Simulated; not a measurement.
# AuBr3: a trial structure relaxed, part 3 of 3

The task: take a trial cell of AuBr3 to zero force and stress.

DFT PBE, scalar-relativistic, plane waves, PAW.

### Step 5. Full relaxation

The end of the coarse run is made exact in the group found at a tolerance of 0.06 Å and reduced to its primitive cell.

Input file input.yaml:

```yaml
crystal:
  lattice:
    - [3.0981426659, 0.0, 0.0]
    - [0.0, 3.0981426659, 0.0]
    - [0.0, 0.0, 11.961067094]
  atoms:
    - { symbol: Au, position: [0.0, 0.0, 0.0] }
    - { symbol: Br, position: [0.5, 0.5, 0.823805443] }
    - { symbol: Br, position: [0.0, 0.0, 0.5] }
    - { symbol: Br, position: [0.5, 0.5, 0.176194557] }
basis:
  ecutwfc: 420
kpoints:
  mp_grid: { grid: [14, 14, 4] }
hamiltonian:
  xc: pbe
scf:
  occupations: { method: gaussian, width: 0.1 }
output:
  forces: true
  stress: true
  eigenvalues: true
  write_density: true
  write_potential: true
  elf: true
  volumetric_format: npy
relax:
  adjacent_minimum: "off"
  f_tol: 0.01
  max_steps: 80
  cell: { stress_tol: 0.05 }
```

Command:

```console
dft run input.yaml --threads 1 --pin off --max-ram 2048MiB --backend cpu --events-out ev --progress --plain --runs-dir out
```

What it wrote:

```text
Warning: RAYON_NUM_THREADS=1 ignored (pool sized by the plan → 1); use --threads N
Engine: dft, x86_64-unknown-linux-gnu
Pseudopotentials: kind: paw
Pseudopotential: Au, paw, valence charge 19, recommended cutoff 420 eV (normal), Au.paw
Pseudopotential: Br, paw, valence charge 7, recommended cutoff 420 eV (normal), Br.paw
Functional definition: PBE
  parameter kappa = 0.804
  parameter beta = 0.06672455060314922
  exchange = pbe_x(kappa = kappa, mu = beta*pi^2/3)
  correlation = pbe_c(beta = beta)
Crystal: 4 atoms, lattice volume = 114.808 Å³
Basis set: ecut = 420 eV, 2287 PW (Γ), exchange–correlation on 48×48×160 points (8 copies of the dense FFT grid, shifted against one another)
Bands: 24, of which v1, the nominal top of the filled ones, is band 20 counted from 1 (19 counted from 0)
Symmetry: 16 space group operations
Space group: P4/mmm (ITA 123), of the structure as read, at distance tolerance 4.9e-5 Å
k-points: 108 of 784
Non-local potential: Au, projectors of the file, l = 0: 3, l = 1: 2, l = 2: 2, l = 3: 1
Non-local potential: Br, projectors of the file, l = 0: 2, l = 1: 2, l = 2: 2
PAW form: soft (Blöchl's): semilocal exchange-correlation on the pseudo side does not see the compensation charge
PAW one-centre angular grid: Au, 590 points (default); XC on 64 Gauss nodes
PAW one-centre angular grid: Br, 110 points (default); XC on 64 Gauss nodes
Initial density: superposition of atomic densities (neutral atoms: chi_scale 0, normalization atom), corrected by the library's trained network
Initial wavefunctions: pseudopotential atomic-orbital guess
Functional: x = pbe(κ = 0.804, μ = 0.2195149727645171), c = pbe(β = 0.06672455060314922)
SCF iter   1: F=—  HF=-21497.378707 eV  |F-HF|=—  |Δ(HF+E_count)|=         —  Δρ=5.87e-3  dr2=3.74e-1  ethr=1.77e-3  ⟨swp⟩=6.5  Hψ=12754  notcnv=0
preconditioner: auto → LDOS  [metal: Δε(μ)=0.027 eV  Ē_g=8.626 eV  σ=0.100 eV  W_gap=0.15  n_scr=28 (ndim 8)  ℏωp=19.6 eV  f_vac=0.119  D(μ)=3.02/eV (n_scr^D=20)  β→1.0]
SCF iter   2: F=—  HF=-21497.359689 eV  |F-HF|=—  |Δ(HF+E_count)|=   1.90e-2  Δρ=1.78e-3  dr2=3.10e-2  ethr=9.35e-4  ⟨swp⟩=1.1  Hψ=3471  notcnv=0
SCF iter   3: F=—  HF=-21497.358315 eV  |F-HF|=—  |Δ(HF+E_count)|=   1.37e-3  Δρ=4.71e-4  dr2=2.22e-3  ethr=7.75e-5  ⟨swp⟩=1.7  Hψ=2914  notcnv=0
SCF iter   4: F=—  HF=-21497.358112 eV  |F-HF|=—  |Δ(HF+E_count)|=   2.02e-4  Δρ=9.06e-5  dr2=8.17e-5  ethr=5.54e-6  ⟨swp⟩=1.9  Hψ=3268  notcnv=0
SCF iter   5: F=—  HF=-21497.358125 eV  |F-HF|=—  |Δ(HF+E_count)|=   1.23e-5  Δρ=3.20e-5  dr2=5.37e-6  ethr=2.04e-7  ⟨swp⟩=2.0  Hψ=3640  notcnv=0
SCF iter   6: F=-21497.358125 eV  HF=-21497.358125 eV  |F-HF|=3.10e-8  |Δ(HF+E_count)|=   8.33e-9  Δρ=6.23e-6  dr2=5.59e-8  ethr=2.50e-10  ⟨swp⟩=10.5  Hψ=23794  notcnv=0
SCF 1 converged in 6 iterations: F = -21497.358125 eV  dr2 = 5.59e-8
relax step   1: F+E_penalty+E_count = -21497.35812467 eV  Δ(F+E_penalty+E_count) = +0.000e0 eV  max|allowed force component| = 3.266e-2 eV/Å  Δτ_max = 0.0000 Å  P = +0.312 GPa  Ω = 114.808 Å³  (6 SCF iters, dr2 threshold 1.00e-7 eV, accepted)
Crystal: 4 atoms, lattice volume = 116.761 Å³
Basis set: ecut = 420 eV, 2305 PW (Γ), exchange–correlation on 48×48×160 points (8 copies of the dense FFT grid, shifted against one another)
Initial density: handed on by an earlier stage of this run
Initial wavefunctions: those handed on with the density
iter 1 solved again at ethr=1.37e-4 eV; its pass at ethr=3.10e-3 eV (dr2=5.49e-2 eV) is discarded
SCF iter   1: F=—  HF=-21497.365675 eV  |F-HF|=—  |Δ(HF+E_count)|=         —  Δρ=2.15e-3  dr2=5.45e-2  ethr=1.37e-4  ⟨swp⟩=1.0  Hψ=13966  notcnv=0
preconditioner: auto → LDOS  [metal: Δε(μ)=0.029 eV  Ē_g=8.605 eV  σ=0.100 eV  W_gap=0.16  n_scr=28 (ndim 8)  ℏωp=19.4 eV  f_vac=0.134  D(μ)=3.12/eV (n_scr^D=20)  β→1.0]
SCF iter   2: F=—  HF=-21497.363775 eV  |F-HF|=—  |Δ(HF+E_count)|=   1.90e-3  Δρ=1.03e-3  dr2=3.34e-3  ethr=1.36e-4  ⟨swp⟩=1.6  Hψ=2910  notcnv=0
SCF iter   3: F=—  HF=-21497.362938 eV  |F-HF|=—  |Δ(HF+E_count)|=   8.37e-4  Δρ=2.24e-4  dr2=2.87e-4  ethr=8.35e-6  ⟨swp⟩=2.0  Hψ=4182  notcnv=0
SCF iter   4: F=—  HF=-21497.362910 eV  |F-HF|=—  |Δ(HF+E_count)|=   2.82e-5  Δρ=5.30e-5  dr2=1.05e-5  ethr=7.17e-7  ⟨swp⟩=2.5  Hψ=3714  notcnv=0
SCF iter   5: F=—  HF=-21497.362910 eV  |F-HF|=—  |Δ(HF+E_count)|=   3.44e-7  Δρ=2.37e-5  dr2=9.50e-7  ethr=2.62e-8  ⟨swp⟩=1.6  Hψ=3152  notcnv=0
SCF iter   6: F=-21497.362910 eV  HF=-21497.362910 eV  |F-HF|=7.63e-9  |Δ(HF+E_count)|=   1.79e-7  Δρ=3.30e-6  dr2=1.18e-8  ethr=1.00e-9  ⟨swp⟩=12.2  Hψ=22440  notcnv=0
SCF 2 converged in 6 iterations: F = -21497.362910 eV  dr2 = 1.18e-8
relax step   2: F+E_penalty+E_count = -21497.36291025 eV  Δ(F+E_penalty+E_count) = -4.786e-3 eV  max|allowed force component| = 2.682e-2 eV/Å  Δτ_max = 0.0355 Å  P = +0.143 GPa  Ω = 116.761 Å³  energy of the carried Pulay correction = -1.903e-4 eV  (6 SCF iters, dr2 threshold 4.00e-7 eV, accepted)
Crystal: 4 atoms, lattice volume = 119.735 Å³
Basis set: ecut = 420 eV, 2361 PW (Γ), exchange–correlation on 48×48×160 points (8 copies of the dense FFT grid, shifted against one another)
iter 1 solved again at ethr=5.64e-4 eV; its pass at ethr=3.10e-3 eV (dr2=2.25e-1 eV) is discarded
SCF iter   1: F=—  HF=-21497.375629 eV  |F-HF|=—  |Δ(HF+E_count)|=         —  Δρ=4.34e-3  dr2=2.22e-1  ethr=5.64e-4  ⟨swp⟩=1.0  Hψ=14358  notcnv=0
preconditioner: auto → LDOS  [metal: Δε(μ)=0.001 eV  Ē_g=8.627 eV  σ=0.100 eV  W_gap=0.01  n_scr=28 (ndim 8)  ℏωp=19.2 eV  f_vac=0.157  D(μ)=3.33/eV (n_scr^D=20)  β→1.0]
SCF iter   2: F=—  HF=-21497.367806 eV  |F-HF|=—  |Δ(HF+E_count)|=   7.82e-3  Δρ=1.86e-3  dr2=9.75e-3  ethr=5.55e-4  ⟨swp⟩=1.6  Hψ=2706  notcnv=0
SCF iter   3: F=—  HF=-21497.365472 eV  |F-HF|=—  |Δ(HF+E_count)|=   2.33e-3  Δρ=5.26e-4  dr2=1.76e-3  ethr=2.44e-5  ⟨swp⟩=2.0  Hψ=4964  notcnv=0
SCF iter   4: F=—  HF=-21497.365261 eV  |F-HF|=—  |Δ(HF+E_count)|=   2.12e-4  Δρ=1.74e-4  dr2=1.22e-4  ethr=4.41e-6  ⟨swp⟩=2.3  Hψ=3713  notcnv=0
SCF iter   5: F=—  HF=-21497.365236 eV  |F-HF|=—  |Δ(HF+E_count)|=   2.48e-5  Δρ=8.49e-5  dr2=1.74e-5  ethr=3.04e-7  ⟨swp⟩=1.8  Hψ=3304  notcnv=0
SCF iter   6: F=-21497.365235 eV  HF=-21497.365235 eV  |F-HF|=7.13e-8  |Δ(HF+E_count)|=   5.79e-7  Δρ=9.27e-6  dr2=1.17e-7  ethr=3.20e-10  ⟨swp⟩=11.3  Hψ=24534  notcnv=0
SCF 3 converged in 6 iterations: F = -21497.365235 eV  dr2 = 1.17e-7
relax step   3: F+E_penalty+E_count = -21497.36523512 eV  Δ(F+E_penalty+E_count) = -2.325e-3 eV  max|allowed force component| = 4.347e-2 eV/Å  Δτ_max = 0.0765 Å  P = +0.292 GPa  Ω = 119.735 Å³  energy of the carried Pulay correction = -4.739e-4 eV  (6 SCF iters, dr2 threshold 1.28e-7 eV, accepted)
[... 10 lines left out ...]
relax step   4: F+E_penalty+E_count = -21497.36575048 eV  Δ(F+E_penalty+E_count) = -5.154e-4 eV  max|allowed force component| = 1.850e-2 eV/Å  Δτ_max = 0.0010 Å  P = -0.137 GPa  Ω = 121.097 Å³  energy of the carried Pulay correction = -6.014e-4 eV  (5 SCF iters, dr2 threshold 2.29e-7 eV, accepted)
[... 9 lines left out ...]
relax step   5: F+E_penalty+E_count = -21497.36603460 eV  Δ(F+E_penalty+E_count) = -2.841e-4 eV  max|allowed force component| = 2.718e-4 eV/Å  Δτ_max = 0.0001 Å  P = +0.000 GPa  Ω = 120.673 Å³  energy of the carried Pulay correction = -5.619e-4 eV  (5 SCF iters, dr2 threshold 7.20e-8 eV, accepted)
[... 12 lines left out ...]
relax step   6: F+E_penalty+E_count = -21497.36605507 eV  Δ(F+E_penalty+E_count) = -2.047e-5 eV  max|allowed force component| = 1.518e-3 eV/Å  Δτ_max = 0.0014 Å  P = +0.011 GPa  Ω = 120.734 Å³  energy of the carried Pulay correction = -5.675e-4 eV  (7 SCF iters, accepted)
[... 13 lines left out ...]
relax step   7: F+E_penalty+E_count = -21497.36608020 eV  Δ(F+E_penalty+E_count) = -2.513e-5 eV  max|allowed force component| = 2.734e-3 eV/Å  Δτ_max = 0.0086 Å  P = +0.023 GPa  Ω = 121.262 Å³  energy of the carried Pulay correction = -6.167e-4 eV  (8 SCF iters, accepted)
[... 11 lines left out ...]
relax step   8: F+E_penalty+E_count = -21497.36606664 eV  Δ(F+E_penalty+E_count) = +1.356e-5 eV  max|allowed force component| = 1.080e-3 eV/Å  Δτ_max = 0.0036 Å  P = +0.010 GPa  Ω = 121.529 Å³  energy of the carried Pulay correction = -6.416e-4 eV  (7 SCF iters, accepted)
Basis set: ecut = 420 eV, 2377 PW (Γ), exchange–correlation on 48×48×180 points (8 copies of the dense FFT grid, shifted against one another)
Initial wavefunctions: pseudopotential atomic-orbital guess (no wavefunctions were taken with the density)
iter 1 solved again at ethr=1.13e-7 eV; its pass at ethr=3.10e-3 eV (dr2=4.51e-5 eV) is discarded
SCF iter   1: F=—  HF=-21497.365845 eV  |F-HF|=—  |Δ(HF+E_count)|=         —  Δρ=1.36e-4  dr2=1.05e-6  ethr=1.13e-7  ⟨swp⟩=5.1  Hψ=22454  notcnv=0
preconditioner: auto → LDOS  [metal: Δε(μ)=0.046 eV  Ē_g=8.564 eV  σ=0.100 eV  W_gap=0.25  n_scr=28 (ndim 8)  ℏωp=19.1 eV  f_vac=0.163  D(μ)=3.69/eV (n_scr^D=28)  β→1.0]
SCF iter   2: F=—  HF=-21497.366606 eV  |F-HF|=—  |Δ(HF+E_count)|=   7.61e-4  Δρ=1.60e-5  dr2=2.44e-7  ethr=2.62e-9  ⟨swp⟩=2.1  Hψ=4751  notcnv=0
SCF iter   3: F=—  HF=-21497.366606 eV  |F-HF|=—  |Δ(HF+E_count)|=   2.98e-7  Δρ=6.91e-6  dr2=1.03e-7  ethr=6.09e-10  ⟨swp⟩=2.1  Hψ=4731  notcnv=0
SCF iter   4: F=—  HF=-21497.366606 eV  |F-HF|=—  |Δ(HF+E_count)|=   2.08e-7  Δρ=1.94e-6  dr2=4.07e-9  ethr=2.58e-10  ⟨swp⟩=2.0  Hψ=3920  notcnv=0
SCF iter   5: F=—  HF=-21497.366606 eV  |F-HF|=—  |Δ(HF+E_count)|=   1.21e-8  Δρ=4.51e-7  dr2=6.45e-10  ethr=1.02e-11  ⟨swp⟩=2.0  Hψ=4427  notcnv=0
SCF iter   6: F=-21497.366606 eV  HF=-21497.366606 eV  |F-HF|=4.37e-11  |Δ(HF+E_count)|=  3.42e-10  Δρ=1.31e-7  dr2=3.91e-11  ethr=1.00e-12  ⟨swp⟩=6.5  Hψ=16400  notcnv=0
SCF 9 converged in 6 iterations: F = -21497.366606 eV  dr2 = 3.91e-11
relax step   9: F+E_penalty+E_count = -21497.36660584 eV  Δ(F+E_penalty+E_count) = -5.392e-4 eV  max|allowed force component| = 1.051e-3 eV/Å  Δτ_max = 0.0000 Å  P = +0.005 GPa  Ω = 121.529 Å³  stress off target by 6.11e-3 GPa  SCF on the basis re-selected at this cell (its energy is not comparable with the rows above)  (6 SCF iters)
basis re-selected at this cell: Δ(F+E_penalty+E_count) = -5.392e-4 eV, ΔP = -0.005 GPa vs the last step (what re-selecting the basis moved, of the pressure what is left beyond the Pulay correction that the steps carried, after the strain that the cell walked since its last selection, with what the two solves' SCF thresholds leave and, on support functions, any second-order correction that the steps lacked; it is no measure of the basis error at this ecutwfc). The dense FFT grid was sized anew with the basis: this SCF ran on 24×24×90 points, the steps before it on 24×24×80, so part of this shift can come from that change (see relax.cell in the input reference). This SCF's stress stands 6.11e-3 GPa from its target on what of the cell is left free (relax.cell.stress_tol is 5.00e-2 GPa) and its largest allowed force component is 1.05e-3 eV/Å (relax.f_tol is 1.00e-2 eV/Å): within both
SCF converged after 6 iterations
Free energy (F): -21497.366606 eV
Harris-Foulkes:  -21497.366606 eV  (|F-HF|=4.37e-11)
Internal energy: -21497.348134 eV  (E = F + TS)
E sigma→0 (E₀):  -21497.357370 eV
Entropy (-TS):   -0.018472 eV (-4.618 meV/atom)
Fermi energy:    4.343817 eV
--- Per-component energies (eV) ---
  E_band       = -523.796986
  E_kinetic    = 998.840695
  E_local      = -7476.708511  (includes V_loc(G=0)·N_el)
  E_nonlocal   = 287.970603
  E_hartree    = 3321.099659
  E_xc         = -1013.847375
  E_vxc        = -576.146976  (∫ρ·V_xc dr)
  E_paw        = -16449.490868  (= ΣΔE_a)
  E_vpaw       = -399.953157  (= ΣTr[D̂ρ^β])
  E_aug_tail   = 0.001416  (compensation charges beyond the density's cutoff)
  E_ewald      = -1165.213755
  E_smearing   = -0.018472  (= −TS)
  E_closure    = -0.000000  (closes the sum)
  Σ components = -21497.366606   (vs F -21497.366606, Δ=0.00e0)
--- Forces (eV/Å), atoms counted from 1 ---
  atom   1  Au     0.00000000     0.00000000     0.00000000
  atom   2  Br    -0.00000000     0.00000000    -0.00105097
  atom   3  Br    -0.00000000    -0.00000000     0.00000000
  atom   4  Br     0.00000000    -0.00000000     0.00105097
  max |Σ_I F_I| component: 2.17e-19 eV/Å
--- Stress (GPa, compression-positive) ---
        0.006110      -0.000000      -0.000000
       -0.000000       0.006110       0.000000
       -0.000000       0.000000       0.001509
  P = ⅓ Tr σ = 0.0046 GPa (0.046 kbar)
--- Band table (eV; the first three rows and the last of 108) ---
  k-point 0: bands = ["-99.8823", "-51.3755", "-51.3755", "-51.3601", "-11.1935", "-11.0113", "-10.2068", "-1.6674", "0.1955", "1.0459", "1.2185", "1.4808", "1.4808", "2.2804", "2.3003", "3.8942", "3.8942", "4.6221", "4.6221", "4.8011", "4.8011", "5.4684", "10.3881", "10.7613"]
  k-point 1: bands = ["-99.8823", "-51.3755", "-51.3755", "-51.3602", "-11.1933", "-11.0116", "-10.2067", "-1.6698", "0.1955", "1.0842", "1.2129", "1.4808", "1.4808", "2.2262", "2.3003", "3.8944", "3.8944", "4.6210", "4.6210", "4.8020", "4.8020", "5.5266", "10.0071", "11.1613"]
  k-point 2: bands = ["-99.8823", "-51.3755", "-51.3755", "-51.3602", "-11.1931", "-11.0119", "-10.2066", "-1.6722", "0.1955", "1.1323", "1.2000", "1.4808", "1.4808", "2.1701", "2.3003", "3.8946", "3.8946", "4.6199", "4.6199", "4.8029", "4.8029", "5.5854", "9.7910", "11.4000"]
  k-point 107: bands = ["-99.8803", "-51.4126", "-51.4126", "-51.3536", "-9.4920", "-9.3915", "-8.6650", "-0.6941", "-0.6941", "-0.2930", "0.2840", "0.2840", "1.4375", "1.4375", "1.6664", "2.7500", "2.7500", "2.9255", "2.9626", "3.8964", "4.0384", "6.9700", "8.9755", "9.0070"]
--- Relaxed structure (8 steps of the walk, 8 accepted, 1 SCFs on fresh bases) ---
  F+E_penalty+E_count = -21497.36660584 eV   max|allowed force component| = 1.051e-3 eV/Å   (the final SCF, on the basis selected at the relaxed cell)
  cell:  # Å, volume = 121.5293 Å³
    - [3.144974628802364, 6.99776203796567e-33, 2.170303719779155e-32]
    - [6.99776203796567e-33, 3.144974628802364, 1.9489381114509646e-33]
    - [8.35524039089358e-32, 7.524307957053604e-33, 12.287028442336597]
  atoms:
    - { symbol: Au, position: [-2.6028602216161715e-33, 1.9255896268176406e-34, 2.8779555123206767e-19] }
    - { symbol: Br, position: [0.5, 0.5, 0.8342377302811226] }
    - { symbol: Br, position: [5.4600677984043556e-33, -4.618478400905941e-34, 0.5] }
    - { symbol: Br, position: [0.5, 0.5, 0.16576226971887756] }
```

Run time: 3.1 min. Hardware: 1 thread of Intel Xeon Platinum 8375C at 2.90GHz (Ice Lake), shared host; peak memory 0.58 GiB.

The steps of the relaxation:

```
step  E - E(step 1) (eV/cell)  largest force component (eV/Å)  pressure (GPa)  volume (Å³)
   1                   0.0000                          0.0327            0.31       114.81
   2                  -0.0048                          0.0268            0.14       116.76
   3                  -0.0071                          0.0435            0.29       119.74
   4                  -0.0076                          0.0185           -0.14       121.10
   5                  -0.0079                          0.0003            0.00       120.67
   6                  -0.0079                          0.0015            0.01       120.73
   7                  -0.0080                          0.0027            0.02       121.26
   8                  -0.0079                          0.0011            0.01       121.53
   9                  -0.0085                          0.0011            0.00       121.53
```

Step 1 is the start. Step 9 repeats the geometry before it on a plane-wave basis chosen anew for that cell, so its energy need not be comparable with the rows above.

|  | before | after | change |
| --- | --- | --- | --- |
| a (Å) | 3.098 | 3.145 | +1.5 % |
| b (Å) | 3.098 | 3.145 | +1.5 % |
| c (Å) | 11.961 | 12.287 | +2.7 % |
| volume (Å³/atom) | 28.70 | 30.38 | +5.9 % |
| shortest distance (Å) | 3.040 | 3.016 | -0.8 % |
| space group (0.01 Å) | P4/mmm | P4/mmm | same |

The run keeps the 16 symmetry operations of the start, so it could not have lowered the symmetry.

Density in a lattice plane of the grid's cell (edges 3.14 and 12.29 Å, at 0.000 of the third edge), which holds Au and Br.

Values in e/Å³, 12 rows by 6 columns:
```
 0.70  0.41  0.16  0.10  0.16  0.41
 0.04  0.06  0.11  0.15  0.11  0.06
 0.01  0.02  0.03  0.04  0.03  0.02
 0.02  0.01  0.01  0.01  0.01  0.01
 0.59  0.37  0.12  0.05  0.12  0.37
 0.08  0.96  0.49  0.16  0.49  0.96
 0.59  0.37  0.12  0.05  0.12  0.37
 0.02  0.01  0.01  0.01  0.01  0.01
 0.01  0.02  0.03  0.04  0.03  0.02
 0.04  0.06  0.11  0.15  0.11  0.06
 0.70  0.41  0.16  0.10  0.16  0.41
14.83  7.01  0.67  0.18  0.67  7.01
```
Columns run along the first of these edges and rows up along the second, over one cell in 6 and 12 even steps from the bottom left corner. Atoms in the plane (fractional): Au at (1.00, 0.00), Br at (0.00, 0.50).

ELF in the same plane.

Values, 12 rows by 6 columns:
```
0.33 0.25 0.12 0.09 0.12 0.25
0.03 0.06 0.10 0.13 0.10 0.06
0.01 0.02 0.05 0.06 0.05 0.02
0.11 0.05 0.01 0.00 0.01 0.05
0.92 0.87 0.53 0.08 0.53 0.87
0.02 0.40 0.75 0.21 0.75 0.40
0.92 0.87 0.53 0.08 0.53 0.87
0.11 0.05 0.01 0.00 0.01 0.05
0.01 0.02 0.05 0.06 0.05 0.02
0.03 0.06 0.10 0.13 0.10 0.06
0.33 0.25 0.12 0.09 0.12 0.25
0.78 0.58 0.32 0.14 0.32 0.58
```
Columns run along the first of these edges and rows up along the second, over one cell in 6 and 12 even steps from the bottom left corner. Atoms in the plane (fractional): Au at (1.00, 0.00), Br at (0.00, 0.50).

Both are smooth fields of the valence electrons: close to the nuclei they are not physical.

Outside the cores ELF peaks at 0.93 beside Br, off the lines to its neighbours, 0.8 Å from Br; 0.90 in the shell around Br, 0.9 Å from Br.

### Step 6. Changing settings: occupations.width 0.005

Input file input.yaml:

```yaml
crystal:
  lattice:
    - [3.1449746288, 0.0, 0.0]
    - [0.0, 3.1449746288, 0.0]
    - [0.0, 0.0, 12.2870284423]
  atoms:
    - { symbol: Au, position: [0.0, 0.0, 0.0] }
    - { symbol: Br, position: [0.5, 0.5, 0.8342377303] }
    - { symbol: Br, position: [0.0, 0.0, 0.5] }
    - { symbol: Br, position: [0.5, 0.5, 0.1657622697] }
basis:
  ecutwfc: 420
kpoints:
  mp_grid: { grid: [14, 14, 4] }
hamiltonian:
  xc: pbe
scf:
  occupations: { method: gaussian, width: 0.005 }
output:
  forces: true
  eigenvalues: true
  stress: true
```

Command:

```console
dft run input.yaml --threads 1 --pin off --max-ram 2048MiB --backend cpu --events-out ev --progress --plain --runs-dir out
```

What it wrote, cut to the lines that bear on the results:

```text
Warning: RAYON_NUM_THREADS=1 ignored (pool sized by the plan → 1); use --threads N
[...]
[... 4 set-up lines as earlier in the session ...]
[...]
Crystal: 4 atoms, lattice volume = 121.529 Å³
[...]
  atom   1  Au     0.00000000     0.00000000     0.00000000
  atom   2  Br     0.00000000     0.00000000    -0.01140071
  atom   3  Br     0.00000000     0.00000000     0.00000000
  atom   4  Br     0.00000000     0.00000000     0.01140071
[...]
--- Stress (GPa, compression-positive) ---
       -0.043384       0.000000       0.000000
        0.000000      -0.043384       0.000000
        0.000000       0.000000       0.055476
  P = ⅓ Tr σ = -0.0104 GPa (-0.104 kbar)
--- Band table (eV; the first three rows and the last of 108) ---
[... band rows left out ...]
[...]
```

It took 28 s on 1 thread of Intel Xeon Platinum 8375C at 2.90GHz (Ice Lake), shared host; peak memory 0.56 GiB.

| run | ending | energy change | pressure (GPa) | gap (eV) | force (eV/Å) | cycles | time |
| --- | --- | --- | --- | --- | --- | --- | --- |
| step 5 | converged | 0 | 0.0 | 0.00 | 0.00 | - | 3.1 min |
| variant | converged | +0.5 meV/atom (σ→0) | 0.0 | 0.00 | 0.01 | 17 | 28 s |

Changing the smearing leaves the energy as it was (+0.5 meV/atom).

### Step 7. What came out

What follows sums up all 3 parts. Changes of volume or cell count from the first structure of part 1.

| quantity | value |
| --- | --- |
| symmetry at the end (tolerance 0.05 Å) | space group P4/mmm (No. 123) |
| conventional cell | a = 3.145 Å, b = 3.145 Å, c = 12.287 Å, α = 90.00°, β = 90.00°, γ = 90.00° |
| volume | 30.38 Å³/atom |
| energy over the elements | +0.38 eV/atom |
| gap on the mesh | none (metal) |

**Reading.** The space group P4/mmm (No. 123) is kept, and the volume per atom shrinks by 21.5 % from the first guess. The formation energy is positive, so the separate elements lie lower. No finished test with a distortion of lower symmetry is shown, so the end may be a saddle point. The runs treat Au without spin-orbit coupling. Layers here are held mostly by dispersion, which this level lacks, so their spacing and the stiffness across them are unreliable there.
